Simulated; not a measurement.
**NbN: stress in a strained cell**

NbN is deformed so: equal xy, yz and zx engineering shear strains of -3 %. What stress and forces result, by LAPW, PAW and all-electron datasets made for the crystal?

Program: an electronic-structure code. Level of theory: DFT PBE, scalar-relativistic. These are calculated values, not measurements.

## Step 1: The structure to begin with

Symmetry: Fm-3m, No. 225, cubic system. Conventional cell: a = 4.389 Å, b = 4.389 Å, c = 4.389 Å, α = 90.00°, β = 90.00°, γ = 90.00°. Nb (site symmetry m-3m) has 6 N at 2.19 Å as nearest neighbours. N (site symmetry m-3m) has 6 Nb at 2.19 Å as nearest neighbours.

As a file:

```cif
data_structure
_symmetry_space_group_name_H-M 'Fm-3m'
_symmetry_Int_Tables_number 225
_cell_length_a 4.3890
_cell_length_b 4.3890
_cell_length_c 4.3890
_cell_angle_alpha 90.000
_cell_angle_beta 90.000
_cell_angle_gamma 90.000
_cell_volume 84.55
loop_
_atom_site_label
_atom_site_type_symbol
_atom_site_symmetry_multiplicity
_atom_site_Wyckoff_symbol
_atom_site_fract_x
_atom_site_fract_y
_atom_site_fract_z
_atom_site_occupancy
Nb1 Nb 4 b 0.50000 0.00000 0.00000 1
N1 N 4 a 0.00000 0.00000 0.00000 1
```

The file gives the conventional cell by its symmetry; the runs use the cell typed in the input.

Atoms are numbered in the order of the input: Nb1, N2.

## Step 2: The deformed structure

Space group Fm-3m before, R-3m after.

## Step 3: LAPW, all electrons

The input, input.yaml:

```yaml
crystal:
  lattice:
    - [-0.065835, 2.1615825, 2.1615825]
    - [2.1615825, -0.065835, 2.1615825]
    - [2.1615825, 2.1615825, -0.065835]
  atoms:
    - { symbol: Nb, position: [0.5, 0.5, 0.5] }
    - { symbol: "N", position: [0.0, 0.0, 0.0] }
kpoints:
  mp_grid: { grid: [13, 13, 13] }
  band_path:
    path:
      - [0.0, 0.0, 0.0]
      - [0.5, 0.5, 0.5]
      - [0.2579113083, 0.5, 0.7420886917]
      - [-0.2579113083, 0.2579113083, 0.5]
      - [0.0, 0.0, 0.5]
      - [0.0, 0.0, 0.0]
      - [-0.3789556542, 0.0, 0.3789556542]
      - [0.0, 0.3789556542, 0.6210443458]
      - [0.0, 0.5, 0.5]
    npoints: 5
scf:
  occupations: { method: fermi_dirac, width: 0.08 }
hamiltonian:
  xc: pbe
  pseudopotentials: { kind: all_electron, lapw: { basis_error: 0.00025 } }
output:
  forces: true
  stress: true
  eigenvalues: true
```

Run with:

```bash
$ dft run input.yaml --threads 1 --pin off --max-ram 3072MiB --backend cpu --events-out ev --progress --plain --runs-dir out
```

Output, shortened:

```text
LAPW: plane waves up to 9.784 Å⁻¹, error target 2.5e-4 eV per atom; small_component_spin mean_spin; N in spheres of 1.003 Å, 7 of its electrons in bands, Dirac shells []; Nb in spheres of 1.192 Å, 31 of its electrons in bands, Dirac shells []
[...]
Pseudopotentials: kind: all_electron
Pseudopotential: Nb, LAPW, valence charge 31, Koelling and Harmon's equation, gaussian nucleus
Pseudopotential: N, LAPW, valence charge 7, Koelling and Harmon's equation, gaussian nucleus
Functional definition: PBE
[...]
Crystal: 2 atoms, lattice volume = 21.122 Å³
Basis set: ecut = 364.7277248105307 eV, 331 PW (Γ), exchange–correlation at level 2
Bands: 23, of which v1, the nominal top of the filled ones, is band 19 counted from 1 (18 counted from 0)
Symmetry: 12 space group operations
Space group: R-3m (ITA 166), of the structure as read, at distance tolerance 2.8e-5 Å
k-points: 231 of 2197
[...]
SCF iter   1: F=—  HF=-105441.171266 eV  |F-HF|=—  |Δ(HF+E_count)|=         —  Δρ=1.66e-1  dr2=7.14e0  ethr=1.88e-2  ⟨swp⟩=2.0  Hψ=64193  notcnv=0
[...]
the basis was enlarged: its passes take 532.1 KiB over the memory plan, 1 of 1 planned eigensolver slots
[...]
SCF iter  10: F=-105437.766898 eV  HF=-105437.766898 eV  |F-HF|=6.02e-8  |Δ(HF+E_count)|=   2.52e-7  Δρ=1.40e-5  dr2=5.63e-8  ethr=1.97e-9  ⟨swp⟩=2.0  Hψ=17447  notcnv=0
[...]
NSCF: frozen V_eff on 41 k-points
SCF converged after 10 iterations
Free energy (F): -105437.766898 eV
[...]
E sigma→0 (E₀):  -105437.757206 eV
Entropy (-TS):   -0.019384 eV (-9.692 meV/atom)
Fermi energy:    22.535732 eV
[...]
--- Forces (eV/Å), atoms counted from 1 ---
  atom   1  Nb    -0.00000000     0.00000000     0.00000000
  atom   2  N      0.00000000     0.00000000     0.00000000
[...]
--- Stress (GPa, compression-positive) ---
        7.365867       2.732923       2.732923
        2.732923       7.365867       2.732923
        2.732923       2.732923       7.365867
  P = ⅓ Tr σ = 7.3659 GPa (73.659 kbar)
--- Band table (eV; the first three rows and the last of 231) ---
[...]
```

Wall time 45 s (1 thread of Intel Xeon Platinum 8488C (Sapphire Rapids), shared host); peak memory 0.93 GiB.

Read from it: pressure 7.37 GPa; no gap.

## Step 4: PAW on the default files

The input, input.yaml:

```yaml
crystal:
  lattice:
    - [-0.065835, 2.1615825, 2.1615825]
    - [2.1615825, -0.065835, 2.1615825]
    - [2.1615825, 2.1615825, -0.065835]
  atoms:
    - { symbol: Nb, position: [0.5, 0.5, 0.5] }
    - { symbol: "N", position: [0.0, 0.0, 0.0] }
kpoints:
  mp_grid: { grid: [13, 13, 13] }
scf:
  occupations: { method: fermi_dirac, width: 0.08 }
hamiltonian:
  xc: pbe
  pseudopotentials: { kind: paw }
output:
  forces: true
  stress: true
  eigenvalues: true
  efg: { contact_densities: true }
  write_density: true
  write_potential: true
  elf: true
  volumetric_format: npy
```

Run with:

```bash
$ dft run input.yaml --threads 1 --pin off --max-ram 3072MiB --backend cpu --events-out ev --progress --plain --runs-dir out
```

Output:

```text
Nb: output.efg is read without spin–orbit coupling, which moves field gradients at and beside such atoms by some per cent and up to a factor of two; PAW files take it under magnetization.noncollinear and magnetization.spin_orbit
Engine: dft
Pseudopotentials: kind: paw
Pseudopotential: Nb, paw, valence charge 13, recommended cutoff 420 eV (normal)
Pseudopotential: N, paw, valence charge 5, recommended cutoff 420 eV (normal)
Functional definition: PBE
  parameter kappa = 0.804
  parameter beta = 0.06672455060314922
  exchange = pbe_x(kappa = kappa, mu = beta*pi^2/3)
  correlation = pbe_c(beta = beta)
Crystal: 2 atoms, lattice volume = 21.122 Å³
Basis set: ecut = 420 eV, 411 PW (Γ), exchange–correlation on 48×48×48 points (8 copies of the dense FFT grid, shifted against one another)
Bands: 13, of which v1, the nominal top of the filled ones, is band 9 counted from 1 (8 counted from 0)
Symmetry: 12 space group operations
Space group: R-3m (ITA 166), of the structure as read, at distance tolerance 2.8e-5 Å
k-points: 231 of 2197
Non-local potential: Nb, projectors of the file, l = 0: 3, l = 1: 2, l = 2: 2, l = 3: 1
Non-local potential: N, projectors of the file, l = 0: 2, l = 1: 2, l = 2: 1
PAW form: soft (Blöchl's): semilocal exchange-correlation on the pseudo side does not see the compensation charge
PAW one-centre angular grid: Nb, 590 points (default); XC on 64 Gauss nodes
PAW one-centre angular grid: N, 110 points (default); XC on 64 Gauss nodes
Initial density: superposition of atomic densities (neutral atoms: chi_scale 0, normalization atom), corrected by the library's trained network
Initial wavefunctions: pseudopotential atomic-orbital guess
Functional: x = pbe(κ = 0.804, μ = 0.2195149727645171), c = pbe(β = 0.06672455060314922)
SCF iter   1: F=—  HF=-4938.196397 eV  |F-HF|=—  |Δ(HF+E_count)|=         —  Δρ=2.41e-3  dr2=6.59e-4  ethr=1.77e-3  ⟨swp⟩=5.1  Hψ=34905  notcnv=0  defer=17
automatic band count: the SCF goes on with 17 bands, as 13 were too few: the levels above may hold too much charge
preconditioner: auto → none  [metal: Δε(μ)=0.010 eV  Ē_g=15.062 eV  σ=0.080 eV  W_gap=0.03  n_scr=8 (ndim 8)  ℏωp=25.5 eV  f_vac=0.000  D(μ)=0.93/eV (n_scr^D=8)  sad-step TF]
SCF iter   2: F=—  HF=-4938.196418 eV  |F-HF|=—  |Δ(HF+E_count)|=   2.15e-5  Δρ=1.43e-3  dr2=2.69e-4  ethr=3.66e-6  ⟨swp⟩=2.0  Hψ=6722  notcnv=0  defer=29
SCF iter   3: F=—  HF=-4938.196485 eV  |F-HF|=—  |Δ(HF+E_count)|=   6.66e-5  Δρ=1.80e-4  dr2=6.34e-6  ethr=1.50e-6  ⟨swp⟩=2.3  Hψ=4586  notcnv=0  defer=29
SCF iter   4: F=—  HF=-4938.196483 eV  |F-HF|=—  |Δ(HF+E_count)|=   2.12e-6  Δρ=3.89e-5  dr2=8.55e-8  ethr=3.52e-8  ⟨swp⟩=2.5  Hψ=5435  notcnv=0  defer=29
iter 5 did not close the SCF: its close was put off for the readings that it lacked (scf_convergence_deferred on its scf_iter line)
SCF iter   5: F=-4938.196483 eV  HF=-4938.196483 eV  |F-HF|=1.07e-9  |Δ(HF+E_count)|=   1.70e-7  Δρ=7.20e-6  dr2=4.67e-9  ethr=4.75e-10  ⟨swp⟩=2.8  Hψ=5654  notcnv=0  defer=29
SCF iter   6: F=-4938.196483 eV  HF=-4938.196483 eV  |F-HF|=1.86e-10  |Δ(HF+E_count)|=  6.45e-10  Δρ=1.69e-6  dr2=2.97e-10  ethr=2.59e-11  ⟨swp⟩=7.1  Hψ=19689  notcnv=0
SCF 1 converged in 6 iterations: F = -4938.196483 eV  dr2 = 2.97e-10
SCF converged after 6 iterations
Free energy (F): -4938.196483 eV
Harris-Foulkes:  -4938.196483 eV  (|F-HF|=1.86e-10)
Internal energy: -4938.177085 eV  (E = F + TS)
E sigma→0 (E₀):  -4938.186784 eV
Entropy (-TS):   -0.019398 eV (-9.699 meV/atom)
Fermi energy:    20.649230 eV
--- Per-component energies (eV) ---
  E_band       = -8.498544
  E_kinetic    = 529.360916
  E_local      = -719.697459  (includes V_loc(G=0)·N_el)
  E_nonlocal   = 163.835300
  E_hartree    = 217.891291
  E_xc         = -237.495290
  E_vxc        = -291.969164  (∫ρ·V_xc dr)
  E_paw        = -3200.135245  (= ΣΔE_a)
  E_vpaw       = -125.810623  (= ΣTr[D̂ρ^β])
  E_aug_tail   = 0.000100  (compensation charges beyond the density's cutoff)
  E_ewald      = -1691.936699
  E_smearing   = -0.019398  (= −TS)
  E_closure    = 0.000000  (closes the sum)
  Σ components = -4938.196483   (vs F -4938.196483, Δ=0.00e0)
--- Forces (eV/Å), atoms counted from 1 ---
  atom   1  Nb    -0.00000000     0.00000000     0.00000000
  atom   2  N      0.00000000     0.00000000     0.00000000
  max |Σ_I F_I| component: 1.20e-29 eV/Å
--- Stress (GPa, compression-positive) ---
        7.404383       2.714686       2.714686
        2.714686       7.404383       2.714686
        2.714686       2.714686       7.404383
  P = ⅓ Tr σ = 7.4044 GPa (74.044 kbar)
--- PAW observables at the nuclei: V_zz in 10²¹ V/m², potentials from the cell's mean, atoms counted from 1 ---
  atom   1  Nb V_zz =    -0.068394   η = 0.0000   by run symmetry: allowed
            electrostatic potential = -6145.624718 V   contact ρ = 540902.759938 e/Å³
  atom   2  N  V_zz =    -0.233433   η = 0.0000   by run symmetry: allowed
            electrostatic potential = -526.327568 V   contact ρ = 1414.467016 e/Å³
--- Band table (eV; the first three rows and the last of 231) ---
  k-point 0: bands = ["-35.6980", "-11.3894", "-11.3894", "-11.2910", "3.0475", "17.2702", "17.2702", "17.5052", "18.4352", "18.4352", "19.0868", "20.5782", "20.5782", "23.9880", "30.0823", "43.1742", "43.1742"]
  k-point 1: bands = ["-35.6906", "-11.4492", "-11.3930", "-11.3028", "3.1761", "16.5905", "16.7261", "16.9957", "18.6846", "18.8369", "19.2866", "21.1511", "21.1566", "24.3237", "30.4476", "41.8724", "42.2735"]
  k-point 2: bands = ["-35.6697", "-11.6226", "-11.4031", "-11.3239", "3.5371", "15.3801", "15.7968", "16.1179", "19.1513", "19.4019", "19.6972", "22.4058", "22.4226", "25.1527", "31.3959", "39.8017", "40.2879"]
  k-point 230: bands = ["-35.5328", "-12.4138", "-11.5480", "-11.5173", "5.5684", "11.6541", "13.4039", "13.4867", "22.0576", "22.3367", "22.7385", "25.5947", "27.5605", "27.6588", "32.8705", "33.1839", "34.3880"]
```

It took 5.4 s on 1 thread of Intel Xeon Platinum 8488C (Sapphire Rapids), shared host; peak memory 0.44 GiB.

In short: pressure 7.40 GPa; no gap; Vzz Nb1 -0.07 (η = 0.00), N2 -0.23 (η = 0.00) (10²¹ V/m²).

The fields are shown in the conventional cell of this run's space group, carried over from its grid by interpolation.

Density in a lattice plane of the grid's cell (edges 3.15 and 7.37 Å, at 0.000 of the third edge), which holds Nb and N.

Values in e/Å³, 12 rows by 6 columns:
```
1.60 0.84 0.38 0.41 0.38 0.84
0.25 0.25 0.48 0.91 0.48 0.25
0.15 0.19 0.37 0.56 0.37 0.19
0.29 0.27 0.40 0.58 0.40 0.27
3.41 1.56 0.38 0.34 0.38 1.56
4.19 4.09 0.53 0.22 0.53 4.09
3.41 1.56 0.38 0.34 0.38 1.56
0.29 0.27 0.40 0.58 0.40 0.27
0.15 0.19 0.37 0.56 0.37 0.19
0.25 0.25 0.48 0.91 0.48 0.25
1.60 0.84 0.38 0.41 0.38 0.84
3.52 2.12 0.42 0.23 0.42 2.12
```
Columns run along the first of these edges and rows up along the second, over one cell in 6 and 12 even steps from the bottom left corner. Atoms in the plane (fractional): Nb at (1.00, 0.50), N at (0.00, 0.00).

ELF in the same plane.

Ten even steps from ' ' (0.01) to '@' (0.79):
```
##@@@@++::..::++@@@@
@@@@**::::--::::**@@
++==::..--++--..::==
::::....::--::....::
::::::::::::::::::::
::::::==++++++==::::
--::::==##%%##==::::
@@##--::==**==::--##
##@@%%::::--::::%%@@
  **@@==..::..==@@**
##@@%%::::--::::%%@@
@@##--::==**==::--##
--::::==##%%##==::::
::::::==++++++==::::
::::::::::::::::::::
::::....::--::....::
++==::..--++--..::==
@@@@**::::--::::**@@
##@@@@++::..::++@@@@
  ++@@##--::--##@@++
```
Columns run along the first of these edges and rows up along the second, over one cell in 10 and 20 even steps from the bottom left corner. Atoms in the plane (fractional): Nb at (1.00, 0.50), N at (0.00, 0.00).

Both are smooth fields of the valence electrons: close to the nuclei they are not physical.

Outside the cores ELF peaks at 0.81 in the shell around N, 0.6 Å from N.

## Step 5: All-electron PAW on datasets made for the crystal

Changes to input.yaml since step 4:

```diff
@@ -14,3 +14,3 @@
   xc: pbe
-  pseudopotentials: { kind: paw }
+  pseudopotentials: { kind: all_electron, datasets: crystal }
 output:
@@ -20,5 +20 @@
   efg: { contact_densities: true }
-  write_density: true
-  write_potential: true
-  elf: true
-  volumetric_format: npy
```

Run with:

```bash
$ dft run input.yaml --threads 1 --pin off --max-ram 3072MiB --backend cpu --events-out ev --progress --plain --runs-dir out
```

Output, shortened:

```text
[...]
band count auto-derived: 15 (N_el = 18.0; filled up to band 9; 13 by the electrons, moments and atoms)
Nb: output.efg is read without spin–orbit coupling, which moves field gradients at and beside such atoms by some per cent and up to a factor of two; PAW files take it under magnetization.noncollinear and magnetization.spin_orbit
[...]
Pseudopotentials: kind: all_electron
Pseudopotential: Nb, paw, valence charge 13, recommended cutoff 360 eV (normal), Koelling and Harmon's equation, gaussian nucleus
Pseudopotential: N, paw, valence charge 5, recommended cutoff 360 eV (normal), Koelling and Harmon's equation, gaussian nucleus
Functional definition: PBE
[...]
Crystal: 2 atoms, lattice volume = 21.122 Å³
Basis set: ecut = 360 eV, 331 PW (Γ), exchange–correlation on 40×40×40 points (8 copies of the dense FFT grid, shifted against one another)
[...]
--- Forces (eV/Å), atoms counted from 1 ---
  atom   1  Nb     0.00000000    -0.00000000    -0.00000000
  atom   2  N     -0.00000000    -0.00000000    -0.00000000
[...]
--- Stress (GPa, compression-positive) ---
        7.365711       2.732962       2.732962
        2.732962       7.365711       2.732962
        2.732962       2.732962       7.365711
  P = ⅓ Tr σ = 7.3657 GPa (73.657 kbar)
--- PAW observables at the nuclei: V_zz in 10²¹ V/m², potentials from the cell's mean, atoms counted from 1 ---
  atom   1  Nb V_zz =    -0.066143   η = 0.0000   by run symmetry: allowed
            electrostatic potential = -6145.689509 V   contact ρ = 540962.601395 e/Å³
  atom   2  N  V_zz =    -0.229943   η = 0.0000   by run symmetry: allowed
            electrostatic potential = -526.364917 V   contact ρ = 1414.729280 e/Å³
--- Band table (eV; the first three rows and the last of 231) ---
  k-point 0: bands = ["-33.8134", "-9.5025", "-9.5025", "-9.4042", "4.9367", "19.1554", "19.1554", "19.3915", "20.3195", "20.3195", "20.9716", "22.4604", "22.4604", "25.8871"]
[...]
```

It took 16 s on 1 thread of Intel Xeon Platinum 8488C (Sapphire Rapids), shared host; peak memory 0.64 GiB.

Read from it: pressure 7.37 GPa; no gap; Vzz Nb1 -0.07 (η = 0.00), N2 -0.23 (η = 0.00) (10²¹ V/m²).

## Step 6: Side by side

Stress (GPa, compression positive):

```csv
method,xx,yy,zz,yz,xz,xy
LAPW,7.37,7.37,7.37,2.73,2.73,2.73
PAW,7.40,7.40,7.40,2.71,2.71,2.71
crystal datasets,7.37,7.37,7.37,2.73,2.73,2.73
```

| method | pressure (GPa) | Vzz Nb1 (10²¹ V/m²) | Vzz N2 (10²¹ V/m²) | SCF cycles, all passes |
| --- | --- | --- | --- | --- |
| LAPW | 7.37 | – | – | 10 |
| PAW | 7.40 | -0.07 | -0.23 | 6 |
| crystal datasets | 7.37 | -0.07 | -0.23 | 8 |

## Step 7: Summary of results

```
                                 quantity                                           value
                                 pressure  LAPW 7.37, PAW 7.40, crystal datasets 7.37 GPa
largest shear or deviatoric stress (LAPW)                                        2.73 GPa
```

**Reading.** The largest part of the stress beyond the pressure is 2.73 GPa in size; the atoms are carried along and not relaxed. No run of the undeformed cell stands beside it, so the pressure holds what the given cell had before the change. PAW: stress within 0.04 GPa of LAPW. Crystal datasets: stress within 0.01 GPa of LAPW.
